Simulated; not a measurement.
# BiW: one candidate of a structure search

Aim: relax a trial structure of BiW and see where it ends.

Computed with an electronic-structure code (DFT PBE, scalar-relativistic, plane waves, PAW, unless a step's input says otherwise).

### 1 The structure to begin with

It takes space group F-43m (No. 216, cubic). Conventional cell: a = 6.066 Å, b = 6.066 Å, c = 6.066 Å, α = 90.00°, β = 90.00°, γ = 90.00°. Bi (site symmetry -43m) has 4 W at 2.63 Å as nearest neighbours. W (site symmetry -43m) is surrounded by 4 Bi at 2.63 Å.

As a file:

```
CELL_PARAMETERS angstrom
0.00000 3.03289 3.03289
3.03289 0.00000 3.03289
3.03289 3.03289 0.00000
ATOMIC_POSITIONS crystal
Bi 0.75000 0.75000 0.75000
W 0.00000 0.00000 0.00000
```

Recipe of the guess: species swapped into a database cell of InAs (F-43m, No. 216), with Bi on the In sites and W on the As sites. The dimensions are guesses.

### 2 Probe: one point on a coarse mesh

Contents of input.yaml:

```yaml
crystal:
  lattice:
    - [0.0, 3.03289364, 3.03289364]
    - [3.03289364, 0.0, 3.03289364]
    - [3.03289364, 3.03289364, 0.0]
  atoms:
    - { symbol: Bi, position: [0.75, 0.75, 0.75] }
    - { symbol: W, position: [0.0, 0.0, 0.0] }
basis:
  ecutwfc: 420
kpoints:
  mp_grid: { grid: [6, 6, 6] }
hamiltonian:
  xc: pbe
scf:
  occupations: { method: gaussian, width: 0.1 }
  lower_state_search: "off"
output:
  forces: true
  stress: true
  eigenvalues: true
```

The run is started by

```bash
dft run input.yaml --threads 1 --pin off --max-ram 2560MiB --backend cpu --events-out ev --progress --plain --runs-dir out
```

The log of the run, cut to the lines that bear on the results:

```text
Warning: RAYON_NUM_THREADS=1 ignored (pool sized by the plan → 1); use --threads N
[...]
Pseudopotentials: kind: paw
Pseudopotential: Bi, paw, valence charge 15, recommended cutoff 420 eV (normal), Bi.paw
Pseudopotential: W, paw, valence charge 14, recommended cutoff 420 eV (normal), W.paw
Functional definition: PBE
[...]
Crystal: 2 atoms, lattice volume = 55.796 Å³
Basis set: ecut = 420 eV, 1067 PW (Γ), exchange–correlation on 60×60×60 points (8 copies of the dense FFT grid, shifted against one another)
Bands: 19, of which v1, the nominal top of the filled ones, is band 15 counted from 1 (14 counted from 0)
Symmetry: 24 space group operations
Space group: F-43m (ITA 216), of the structure as read, at distance tolerance 3.8e-5 Å
k-points: 16 of 216 (time reversal used)
[...]
SCF iter   1: F=—  HF=-22776.570752 eV  |F-HF|=—  |Δ(HF+E_count)|=         —  Δρ=6.94e-3  dr2=1.41e-2  ethr=1.77e-3  ⟨swp⟩=5.6  Hψ=1558  notcnv=0
[...]
SCF iter   7: F=-22776.568936 eV  HF=-22776.568936 eV  |F-HF|=2.22e-8  |Δ(HF+E_count)|=   2.78e-7  Δρ=5.03e-6  dr2=1.85e-8  ethr=3.45e-10  ⟨swp⟩=6.1  Hψ=1328  notcnv=0
[...]
SCF converged after 7 iterations
Free energy (F): -22776.568936 eV
[...]
E sigma→0 (E₀):  -22776.544541 eV
Entropy (-TS):   -0.048790 eV (-24.395 meV/atom)
Fermi energy:    11.997393 eV
[...]
--- Forces (eV/Å), atoms counted from 1 ---
  atom   1  Bi     0.00000000    -0.00000000    -0.00000000
  atom   2  W     -0.00000000     0.00000000     0.00000000
[...]
--- Stress (GPa, compression-positive) ---
       12.698578       0.000000      -0.000000
        0.000000      12.698578       0.000000
       -0.000000      -0.000000      12.698578
  P = ⅓ Tr σ = 12.6986 GPa (126.986 kbar)
--- Band table (eV; the first three rows and the last of 16) ---
  k-point 0: bands = ["-61.7281", "-26.0820", "-26.0820", "-26.0820", "-10.4853", "-10.4853", "-10.4853", "-10.4422", "-10.4422", "-0.2755", "9.0417", "9.0417", "9.0417", "11.8832", "11.8832", "14.2839", "18.3247", "18.3247", "18.3247"]
[...]
```

It took 1.9 s on 1 thread of Arm Neoverse V1, shared host; peak memory 0.31 GiB.

Read-out: pressure 12.7 GPa, largest force 0.00 eV/Å, gap on this mesh none (metal). A guess like this is first relaxed loosely on the coarse mesh.

### 3 Rough relaxation on the coarse mesh

input.yaml: that of step 2 with these lines changed.

```diff
@@ -21 +21,6 @@
   eigenvalues: true
+relax:
+  adjacent_minimum: "off"
+  f_tol: 0.04
+  max_steps: 70
+  cell: { stress_tol: 0.4 }
```

The run is started by

```bash
dft run input.yaml --threads 1 --pin off --max-ram 2560MiB --backend cpu --events-out ev --progress --plain --runs-dir out
```

The log of the run:

```text
Warning: RAYON_NUM_THREADS=1 ignored (pool sized by the plan → 1); use --threads N
Engine: dft, aarch64-unknown-linux-gnu
[... 4 set-up lines as earlier in the session ...]
  parameter kappa = 0.804
  parameter beta = 0.06672455060314922
  exchange = pbe_x(kappa = kappa, mu = beta*pi^2/3)
  correlation = pbe_c(beta = beta)
Crystal: 2 atoms, lattice volume = 55.796 Å³
Basis set: ecut = 420 eV, 1067 PW (Γ), exchange–correlation on 60×60×60 points (8 copies of the dense FFT grid, shifted against one another)
Bands: 19, of which v1, the nominal top of the filled ones, is band 15 counted from 1 (14 counted from 0)
[... 2 set-up lines as earlier in the session ...]
k-points: 16 of 216 (time reversal used)
Non-local potential: Bi, projectors of the file, l = 0: 2, l = 1: 2, l = 2: 2, l = 3: 2
Non-local potential: W, projectors of the file, l = 0: 3, l = 1: 2, l = 2: 2, l = 3: 1
PAW form: soft (Blöchl's): semilocal exchange-correlation on the pseudo side does not see the compensation charge
PAW one-centre angular grid: Bi, 590 points (default); XC on 64 Gauss nodes
PAW one-centre angular grid: W, 590 points (default); XC on 64 Gauss nodes
Initial density: superposition of atomic densities (neutral atoms: chi_scale 0, normalization atom), corrected by the library's trained network
Initial wavefunctions: pseudopotential atomic-orbital guess
Functional: x = pbe(κ = 0.804, μ = 0.2195149727645171), c = pbe(β = 0.06672455060314922)
SCF iter   1: F=—  HF=-22776.570752 eV  |F-HF|=—  |Δ(HF+E_count)|=         —  Δρ=6.94e-3  dr2=1.41e-2  ethr=1.77e-3  ⟨swp⟩=5.6  Hψ=1558  notcnv=0
preconditioner: auto → Kerker (q_TF=auto, 2.446 Å⁻¹)  [metal: Δε(μ)=0.020 eV  Ē_g=15.448 eV  σ=0.100 eV  W_gap=0.11  n_scr=14 (ndim 8)  ℏωp=22.8 eV  f_vac=0.007  D(μ)=9.76/eV (n_scr^D=168)]
SCF iter   2: F=—  HF=-22776.569413 eV  |F-HF|=—  |Δ(HF+E_count)|=   1.34e-3  Δρ=3.89e-3  dr2=4.83e-3  ethr=4.87e-5  ⟨swp⟩=1.0  Hψ=432  notcnv=0
SCF iter   3: F=—  HF=-22776.568952 eV  |F-HF|=—  |Δ(HF+E_count)|=   4.62e-4  Δρ=5.32e-4  dr2=2.63e-4  ethr=1.67e-5  ⟨swp⟩=1.8  Hψ=330  notcnv=0
SCF iter   4: F=—  HF=-22776.568933 eV  |F-HF|=—  |Δ(HF+E_count)|=   1.85e-5  Δρ=2.07e-4  dr2=3.59e-5  ethr=9.07e-7  ⟨swp⟩=2.1  Hψ=370  notcnv=0
SCF iter   5: F=—  HF=-22776.568935 eV  |F-HF|=—  |Δ(HF+E_count)|=   1.53e-6  Δρ=5.69e-5  dr2=2.04e-6  ethr=1.24e-7  ⟨swp⟩=2.0  Hψ=385  notcnv=0
SCF iter   6: F=—  HF=-22776.568936 eV  |F-HF|=—  |Δ(HF+E_count)|=   1.57e-6  Δρ=1.98e-5  dr2=3.51e-7  ethr=7.04e-9  ⟨swp⟩=2.9  Hψ=571  notcnv=0
SCF iter   7: F=-22776.568936 eV  HF=-22776.568936 eV  |F-HF|=2.22e-8  |Δ(HF+E_count)|=   2.78e-7  Δρ=5.03e-6  dr2=1.85e-8  ethr=3.45e-10  ⟨swp⟩=6.1  Hψ=1328  notcnv=0
SCF 1 converged in 7 iterations: F = -22776.568936 eV  dr2 = 1.85e-8
relax step   1: F+E_penalty+E_count = -22776.56893646 eV  Δ(F+E_penalty+E_count) = +0.000e0 eV  max|allowed force component| = 2.868e-16 eV/Å  Δτ_max = 0.0000 Å  P = +12.699 GPa  Ω = 55.796 Å³  (7 SCF iters, dr2 threshold 1.00e-7 eV, accepted)
Crystal: 2 atoms, lattice volume = 64.360 Å³
Basis set: ecut = 420 eV, 1243 PW (Γ), exchange–correlation on 60×60×60 points (8 copies of the dense FFT grid, shifted against one another)
Initial density: handed on by an earlier stage of this run
Initial wavefunctions: those handed on with the density
iter 1 solved again at ethr=2.30e-4 eV; its pass at ethr=3.10e-3 eV (dr2=6.66e-2 eV) is discarded
SCF iter   1: F=—  HF=-22776.856178 eV  |F-HF|=—  |Δ(HF+E_count)|=         —  Δρ=7.07e-3  dr2=6.91e-2  ethr=2.30e-4  ⟨swp⟩=1.0  Hψ=1894  notcnv=0
preconditioner: auto → LDOS  [metal: Δε(μ)=0.018 eV  Ē_g=5.877 eV  σ=0.100 eV  W_gap=0.10  n_scr=14 (ndim 8)  ℏωp=15.4 eV  f_vac=0.026  D(μ)=10.39/eV (n_scr^D=168)  β→1.0]
SCF iter   2: F=—  HF=-22776.844446 eV  |F-HF|=—  |Δ(HF+E_count)|=   1.17e-2  Δρ=3.17e-3  dr2=1.09e-2  ethr=2.30e-4  ⟨swp⟩=2.1  Hψ=351  notcnv=0
SCF iter   3: F=—  HF=-22776.844905 eV  |F-HF|=—  |Δ(HF+E_count)|=   4.59e-4  Δρ=1.73e-3  dr2=3.72e-3  ethr=3.75e-5  ⟨swp⟩=2.7  Hψ=483  notcnv=0
SCF iter   4: F=—  HF=-22776.844130 eV  |F-HF|=—  |Δ(HF+E_count)|=   7.75e-4  Δρ=6.11e-4  dr2=2.54e-4  ethr=1.28e-5  ⟨swp⟩=2.0  Hψ=452  notcnv=0
SCF iter   5: F=—  HF=-22776.844165 eV  |F-HF|=—  |Δ(HF+E_count)|=   3.42e-5  Δρ=1.85e-4  dr2=2.53e-5  ethr=8.77e-7  ⟨swp⟩=2.0  Hψ=476  notcnv=0
SCF iter   6: F=—  HF=-22776.844158 eV  |F-HF|=—  |Δ(HF+E_count)|=   6.12e-6  Δρ=4.31e-5  dr2=1.74e-6  ethr=8.73e-8  ⟨swp⟩=3.0  Hψ=549  notcnv=0
SCF iter   7: F=-22776.844158 eV  HF=-22776.844158 eV  |F-HF|=2.54e-9  |Δ(HF+E_count)|=   1.42e-8  Δρ=9.66e-6  dr2=6.30e-8  ethr=6.90e-10  ⟨swp⟩=4.4  Hψ=1530  notcnv=0
SCF 2 converged in 7 iterations: F = -22776.844158 eV  dr2 = 6.30e-8
relax step   2: F+E_penalty+E_count = -22776.84415838 eV  Δ(F+E_penalty+E_count) = -2.752e-1 eV  max|allowed force component| = 2.382e-16 eV/Å  Δτ_max = 0.0000 Å  P = -0.699 GPa  Ω = 64.360 Å³  energy of the carried Pulay correction = -1.970e-3 eV  (7 SCF iters, dr2 threshold 2.00e-7 eV, accepted)
Crystal: 2 atoms, lattice volume = 63.849 Å³
iter 1 solved again at ethr=4.32e-7 eV; its pass at ethr=3.10e-3 eV (dr2=1.25e-4 eV) is discarded
SCF iter   1: F=—  HF=-22776.845637 eV  |F-HF|=—  |Δ(HF+E_count)|=         —  Δρ=3.02e-4  dr2=1.22e-4  ethr=4.32e-7  ⟨swp⟩=3.1  Hψ=1757  notcnv=0
preconditioner: auto → LDOS  [metal: Δε(μ)=0.013 eV  Ē_g=5.876 eV  σ=0.100 eV  W_gap=0.07  n_scr=14 (ndim 8)  ℏωp=15.4 eV  f_vac=0.015  D(μ)=10.38/eV (n_scr^D=168)  β→1.0]
SCF iter   2: F=—  HF=-22776.845621 eV  |F-HF|=—  |Δ(HF+E_count)|=   1.55e-5  Δρ=1.21e-4  dr2=1.56e-5  ethr=4.20e-7  ⟨swp⟩=2.4  Hψ=385  notcnv=0
SCF iter   3: F=—  HF=-22776.845622 eV  |F-HF|=—  |Δ(HF+E_count)|=   6.06e-7  Δρ=7.41e-5  dr2=6.64e-6  ethr=5.38e-8  ⟨swp⟩=2.2  Hψ=446  notcnv=0
SCF iter   4: F=—  HF=-22776.845621 eV  |F-HF|=—  |Δ(HF+E_count)|=   1.57e-6  Δρ=2.73e-5  dr2=6.38e-7  ethr=2.29e-8  ⟨swp⟩=2.1  Hψ=439  notcnv=0
SCF iter   5: F=-22776.845621 eV  HF=-22776.845621 eV  |F-HF|=1.75e-8  |Δ(HF+E_count)|=   2.69e-8  Δρ=9.53e-6  dr2=6.04e-8  ethr=6.90e-10  ⟨swp⟩=5.9  Hψ=1369  notcnv=0
SCF 3 converged in 5 iterations: F = -22776.845621 eV  dr2 = 6.04e-8
relax step   3: F+E_penalty+E_count = -22776.84562053 eV  Δ(F+E_penalty+E_count) = -1.462e-3 eV  max|allowed force component| = 2.128e-16 eV/Å  Δτ_max = 0.0000 Å  P = -0.146 GPa  Ω = 63.849 Å³  energy of the carried Pulay correction = -1.861e-3 eV  (5 SCF iters, dr2 threshold 2.00e-7 eV, accepted)
Initial wavefunctions: pseudopotential atomic-orbital guess (no wavefunctions were taken with the density)
iter 1 solved again at ethr=8.74e-8 eV; its pass at ethr=3.10e-3 eV (dr2=2.54e-5 eV) is discarded
SCF iter   1: F=—  HF=-22776.841377 eV  |F-HF|=—  |Δ(HF+E_count)|=         —  Δρ=7.94e-4  dr2=1.74e-5  ethr=8.74e-8  ⟨swp⟩=3.1  Hψ=2332  notcnv=0
preconditioner: auto → LDOS  [metal: Δε(μ)=0.013 eV  Ē_g=5.877 eV  σ=0.100 eV  W_gap=0.07  n_scr=14 (ndim 8)  ℏωp=15.4 eV  f_vac=0.015  D(μ)=10.38/eV (n_scr^D=168)  β→1.0]
SCF iter   2: F=—  HF=-22776.847138 eV  |F-HF|=—  |Δ(HF+E_count)|=   5.76e-3  Δρ=4.75e-5  dr2=2.11e-6  ethr=5.98e-8  ⟨swp⟩=2.2  Hψ=444  notcnv=0
SCF iter   3: F=—  HF=-22776.847118 eV  |F-HF|=—  |Δ(HF+E_count)|=   2.07e-5  Δρ=2.02e-5  dr2=5.52e-7  ethr=7.28e-9  ⟨swp⟩=2.2  Hψ=389  notcnv=0
SCF iter   4: F=—  HF=-22776.847118 eV  |F-HF|=—  |Δ(HF+E_count)|=   3.98e-7  Δρ=1.12e-5  dr2=9.24e-8  ethr=1.90e-9  ⟨swp⟩=2.1  Hψ=470  notcnv=0
SCF iter   5: F=—  HF=-22776.847118 eV  |F-HF|=—  |Δ(HF+E_count)|=   3.44e-8  Δρ=3.46e-6  dr2=1.20e-8  ethr=3.19e-10  ⟨swp⟩=2.0  Hψ=415  notcnv=0
SCF iter   6: F=—  HF=-22776.847118 eV  |F-HF|=—  |Δ(HF+E_count)|=   1.28e-8  Δρ=1.39e-6  dr2=1.89e-9  ethr=4.14e-11  ⟨swp⟩=2.0  Hψ=389  notcnv=0
SCF iter   7: F=-22776.847118 eV  HF=-22776.847118 eV  |F-HF|=3.64e-11  |Δ(HF+E_count)|=  3.31e-10  Δρ=3.67e-7  dr2=5.58e-11  ethr=4.41e-12  ⟨swp⟩=4.9  Hψ=994  notcnv=0
SCF 4 converged in 7 iterations: F = -22776.847118 eV  dr2 = 5.58e-11
relax step   4: F+E_penalty+E_count = -22776.84711806 eV  Δ(F+E_penalty+E_count) = -1.498e-3 eV  max|allowed force component| = 1.758e-16 eV/Å  Δτ_max = 0.0000 Å  P = -0.156 GPa  Ω = 63.849 Å³  stress off target by 1.56e-1 GPa  SCF on the basis re-selected at this cell (its energy is not comparable with the rows above)  (7 SCF iters)
basis re-selected at this cell: Δ(F+E_penalty+E_count) = -1.498e-3 eV, ΔP = -0.010 GPa vs the last step (what re-selecting the basis moved, of the pressure what is left beyond the Pulay correction that the steps carried, after the strain that the cell walked since its last selection, with what the two solves' SCF thresholds leave and, on support functions, any second-order correction that the steps lacked; it is no measure of the basis error at this ecutwfc). This SCF's stress stands 1.56e-1 GPa from its target on what of the cell is left free (relax.cell.stress_tol is 4.00e-1 GPa) and its largest allowed force component is 1.76e-16 eV/Å (relax.f_tol is 4.00e-2 eV/Å): within both
SCF converged after 7 iterations
Free energy (F): -22776.847118 eV
Harris-Foulkes:  -22776.847118 eV  (|F-HF|=3.64e-11)
Internal energy: -22776.795237 eV  (E = F + TS)
E sigma→0 (E₀):  -22776.821178 eV
Entropy (-TS):   -0.051881 eV (-25.940 meV/atom)
Fermi energy:    9.961559 eV
--- Per-component energies (eV) ---
  E_band       = -350.432884
  E_kinetic    = 750.423549
  E_local      = -2880.591033  (includes V_loc(G=0)·N_el)
  E_nonlocal   = 564.398479
  E_hartree    = 1002.900872
  E_xc         = -412.535622
  E_vxc        = -375.940496  (∫ρ·V_xc dr)
  E_paw        = -19228.770301  (= ΣΔE_a)
  E_vpaw       = -414.524512  (= ΣTr[D̂ρ^β])
  E_aug_tail   = -0.000513  (compensation charges beyond the density's cutoff)
  E_ewald      = -2572.620668
  E_smearing   = -0.051881  (= −TS)
  E_closure    = -0.000000  (closes the sum)
  Σ components = -22776.847118   (vs F -22776.847118, Δ=0.00e0)
--- Forces (eV/Å), atoms counted from 1 ---
  atom   1  Bi    -0.00000000    -0.00000000    -0.00000000
  atom   2  W      0.00000000     0.00000000     0.00000000
  max |Σ_I F_I| component: 7.40e-17 eV/Å
--- Stress (GPa, compression-positive) ---
       -0.155838      -0.000000      -0.000000
       -0.000000      -0.155838       0.000000
       -0.000000       0.000000      -0.155838
  P = ⅓ Tr σ = -0.1558 GPa (-1.558 kbar)
--- Band table (eV; the first three rows and the last of 16) ---
  k-point 0: bands = ["-63.9329", "-28.2149", "-28.2149", "-28.2149", "-12.3492", "-12.3492", "-12.3492", "-12.3125", "-12.3125", "-1.6713", "7.3659", "7.3659", "7.3659", "9.8832", "9.8832", "11.6033", "15.3836", "15.3836", "15.3836"]
  k-point 1: bands = ["-63.9329", "-28.2162", "-28.2150", "-28.2150", "-12.3543", "-12.3500", "-12.3500", "-12.3111", "-12.3111", "-1.4891", "6.8703", "7.4585", "7.4585", "9.8258", "9.8258", "12.0725", "13.5406", "14.6139", "14.6139"]
  k-point 2: bands = ["-63.9328", "-28.2187", "-28.2151", "-28.2151", "-12.3646", "-12.3509", "-12.3509", "-12.3091", "-12.3091", "-1.0847", "6.1479", "7.6088", "7.6088", "9.8775", "9.8775", "10.7939", "13.4160", "13.4538", "13.4538"]
  k-point 15: bands = ["-63.9328", "-28.2196", "-28.2167", "-28.2157", "-12.3714", "-12.3573", "-12.3524", "-12.3097", "-12.3034", "-0.5647", "5.9447", "7.2887", "8.3442", "9.1636", "9.9097", "10.0496", "10.8708", "11.6224", "16.2167"]
--- Relaxed structure (3 steps of the walk, 3 accepted, 1 SCFs on fresh bases) ---
  F+E_penalty+E_count = -22776.84711806 eV   max|allowed force component| = 1.758e-16 eV/Å   (the final SCF, on the basis selected at the relaxed cell)
  cell:  # Å, volume = 63.8492 Å³
    - [4.076297626316472e-33, 3.172307257805748, 3.172307257805748]
    - [3.172307257805748, 1.0241697786120136e-32, 3.172307257805748]
    - [3.172307257805748, 3.172307257805748, 6.980659685066958e-33]
  atoms:
    - { symbol: Bi, position: [0.7499999999999999, 0.7499999999999999, 0.7499999999999999] }
    - { symbol: W, position: [-2.349551827420091e-33, 2.51888889606298e-33, 4.868440723483072e-34] }
```

Run time: 9.4 s. Hardware: 1 thread of Arm Neoverse V1, shared host; peak memory 0.33 GiB.

The steps of the relaxation:

| step | E - E(step 1) (eV/cell) | largest force component (eV/Å) | pressure (GPa) | volume (Å³) |
| --- | --- | --- | --- | --- |
| 1 | 0.0000 | 0.0000 | 12.70 | 55.80 |
| 2 | -0.2752 | 0.0000 | -0.70 | 64.36 |
| 3 | -0.2767 | 0.0000 | -0.15 | 63.85 |
| 4 | -0.2782 | 0.0000 | -0.16 | 63.85 |

Step 1 is the start. Step 4 repeats the geometry before it on a plane-wave basis chosen anew for that cell, so its energy need not be comparable with the rows above.

Lengths and angles in the start's conventional setting:

|  | before | after | change |
| --- | --- | --- | --- |
| a (Å) | 6.066 | 6.345 | +4.6 % |
| b (Å) | 6.066 | 6.345 | +4.6 % |
| c (Å) | 6.066 | 6.345 | +4.6 % |
| volume (Å³/atom) | 27.90 | 31.92 | +14.4 % |
| shortest distance (Å) | 2.627 | 2.747 | +4.6 % |
| space group (0.01 Å) | F-43m | F-43m | same |

Forces and stress were held to the start's 24 operations: a distortion of lower symmetry was not tested.

(Part 1 of 2 ends here.)
